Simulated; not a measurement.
# GaH5OSi: a short trajectory

Aim: follow GaH5OSi for 50 steps with a Nosé-Hoover thermostat (300 K) and see how far bonds stretch and how energy moves between motion and potential.

Method: BLYP/6-31G*; program: unnamed code, Gaussian basis.

### Step 1. The relaxed structure

The geometry comes from an earlier relaxation with PBE0-D4 in a triple-zeta def2 set; it is a stationary point, not always the lowest conformer.

SMILES `O[SiH2][GaH2]`, 8 atoms, charge 0, spin multiplicity 1.

Atoms are counted from 1 here; the program's logs count them from 0.

Bond lengths: O1–Si2 1.662 Å, O1–H4 0.959 Å, Si2–Ga3 2.424 Å, Si2–H5 1.495 Å, Si2–H6 1.495 Å, Ga3–H7 1.574 Å, Ga3–H8 1.574 Å. Angles: Si2–O1–H4 117.5°, O1–Si2–Ga3 103.6°, O1–Si2–H5 110.6°, O1–Si2–H6 110.6°, Ga3–Si2–H5 113.3°, Ga3–Si2–H6 113.3°, H5–Si2–H6 105.5°, Si2–Ga3–H7 121.1°, Si2–Ga3–H8 121.1°, H7–Ga3–H8 117.7°.

Geometry (Å):

```xyz
8
GaH5OSi
O    -1.42800    0.01238   -1.04169
Si   -0.23587    0.74631   -0.14612
Ga    1.04815   -1.11551    0.72554
H    -2.06180    0.57985   -1.48332
H     0.56975    1.67212   -0.99983
H    -0.83288    1.60456    0.92252
H     2.26465   -1.71122   -0.07571
H     0.67600   -1.78850    2.09862
```

### Step 2. The run

Input file in.yaml:

```yaml
crystal:
  periodic: [false, false, false]
  atoms:
    - {symbol: O, position_ang: [-1.428004, 0.012375, -1.041690]}
    - {symbol: Si, position_ang: [-0.235870, 0.746314, -0.146121]}
    - {symbol: Ga, position_ang: [1.048152, -1.115506, 0.725538]}
    - {symbol: H, position_ang: [-2.061796, 0.579848, -1.483323]}
    - {symbol: H, position_ang: [0.569752, 1.672124, -0.999831]}
    - {symbol: H, position_ang: [-0.832882, 1.604558, 0.922518]}
    - {symbol: H, position_ang: [2.264654, -1.711218, -0.075712]}
    - {symbol: H, position_ang: [0.676004, -1.788496, 2.098620]}
basis:
  gaussian: {orbitals: "6-31G*"}
hamiltonian: {xc: {name: BLYP}}
md: {timestep: 0.5 fs, n_steps: 50, ensemble: nvt_nose_hoover, temperature: 300, initial_velocities: maxwell_boltzmann, seed: 13}
```

Command:

```console
dft run in.yaml --threads 2 --pin off --events-out ev --progress --plain --max-ram 4352MiB
```

The log of the run (excerpt; [...] marks lines left out):

```text
Functional definition: BLYP
  name "BLYP"
  cite "Becke, Phys. Rev. A 38, 3098 (1988) doi:10.1103/PhysRevA.38.3098"
  cite "Lee, Yang & Parr, Phys. Rev. B 37, 785 (1988) doi:10.1103/PhysRevB.37.785"
[...]
961 factors; their error is unknown
[...]
mean field -62377.31383792 eV, -2292.3240026815 hartree, gradient 2.0e-5 eV, S^2 0.000000; 0 other end points of the search recorded, 0 dependent functions left out
[...]
reference -62377.31421295 eV, -2292.3240164637 hartree; 29, 29 occupied and 50, 50 virtual orbitals, 961 factors
md step     0: t =     0.00 fs  T =   300.0 K  F+E_penalty+E_count = -62377.31383792 eV  E_kin = 0.232668 eV  conserved = -62377.08116992 eV  (26 SCF iters)
[...]
md step    12: t =     6.00 fs  T =   174.2 K  F+E_penalty+E_count = -62377.21550736 eV  E_kin = 0.135141 eV  conserved = -62377.08044306 eV  (26 SCF iters)
[...]
md step    24: t =    12.00 fs  T =   111.1 K  F+E_penalty+E_count = -62377.16615232 eV  E_kin = 0.086127 eV  conserved = -62377.08051870 eV  (27 SCF iters)
[...]
md step    36: t =    18.00 fs  T =   184.2 K  F+E_penalty+E_count = -62377.22236243 eV  E_kin = 0.142849 eV  conserved = -62377.08084325 eV  (27 SCF iters)
[...]
md step    48: t =    24.00 fs  T =   242.1 K  F+E_penalty+E_count = -62377.26600267 eV  E_kin = 0.187726 eV  conserved = -62377.08083486 eV  (26 SCF iters)
[...]
md step    49: t =    24.50 fs  T =   261.6 K  F+E_penalty+E_count = -62377.28115796 eV  E_kin = 0.202882 eV  conserved = -62377.08101855 eV  (26 SCF iters)
[...]
md step    50: t =    25.00 fs  T =   275.4 K  F+E_penalty+E_count = -62377.29185049 eV  E_kin = 0.213579 eV  conserved = -62377.08121207 eV  (28 SCF iters)
Total energy: -62377.29222458 eV, -2292.3232084060 hartree
Atom 0 at    -1.484852    -0.007463    -1.036229 Å, force     0.121294     0.963087    -0.362589 eV/Å
Atom 1 at    -0.228923     0.760713    -0.143734 Å, force    -0.096428    -0.098107     0.165979 eV/Å
Atom 2 at     1.049712    -1.115018     0.731045 Å, force     0.182511    -0.327645    -0.191933 eV/Å
Atom 3 at    -1.816852     0.602663    -1.754548 Å, force     0.130317    -0.573668     0.526835 eV/Å
Atom 4 at     0.702351     1.543788    -1.043142 Å, force    -0.197850     0.023186    -0.003624 eV/Å
Atom 5 at    -0.720028     1.733894     0.924219 Å, force    -0.026049    -0.160879    -0.312016 eV/Å
Atom 6 at     2.360605    -1.524378    -0.111314 Å, force    -0.052664     0.070032     0.106504 eV/Å
Atom 7 at     0.690449    -2.119217     1.912938 Å, force    -0.061130     0.103996     0.070844 eV/Å
Dipole moment:    -0.074523     0.342981    -0.139475 e Å
```

Run time: 70 s. Hardware: 2 threads of Arm Neoverse V1, shared host.

### Step 3. The trajectory

Every 4 steps, with energies from the start:

```csv
time (fs),T (K),potential (meV),conserved (meV),Si2–H5 (Å)
0.0,300,0.0,0.00,1.495
2.0,261,30.5,0.32,1.573
4.0,188,87.8,0.66,1.618
6.0,174,98.3,0.73,1.612
8.0,226,57.6,0.06,1.557
10.0,190,85.9,0.28,1.478
12.0,111,147.7,0.65,1.421
14.0,121,140.5,0.72,1.429
16.0,213,67.9,-0.08,1.496
18.0,184,91.5,0.33,1.573
20.0,123,139.6,0.83,1.618
22.0,162,109.5,0.56,1.610
24.0,242,47.8,0.33,1.553
```

Positions (Å) and forces (eV/Å) at 25.0 fs:

```xyz
8

O    -1.485   -0.007   -1.036    0.121    0.963   -0.363
Si   -0.229    0.761   -0.144   -0.096   -0.098    0.166
Ga    1.050   -1.115    0.731    0.183   -0.328   -0.192
H    -1.817    0.603   -1.755    0.130   -0.574    0.527
H     0.702    1.544   -1.043   -0.198    0.023   -0.004
H    -0.720    1.734    0.924   -0.026   -0.161   -0.312
H     2.361   -1.524   -0.111   -0.053    0.070    0.107
H     0.690   -2.119    1.913   -0.061    0.104    0.071
```

### Step 4. Outcome

| quantity | value |
| --- | --- |
| length | 50 steps of 0.5 fs |
| temperature, first and last frame | 300, 275 K |
| temperature, second half | mean 172 K, from 96 to 275 K |
| swing of the potential | 159 meV |
| largest change of the conserved energy | 0.88 meV |
| range of Si2–H5 | 1.416 to 1.622 Å |

In words: The temperature starts at 300 K and ranges from 96 to 300 K; in so small a system it swings widely. The conserved energy moves by 0.88 meV, 0.6 % of the potential's swing, so the step is short enough for this stretch. Si2–H5 swings most, by 0.21 Å; no bond breaks. A run of 25 fs gives no averages.
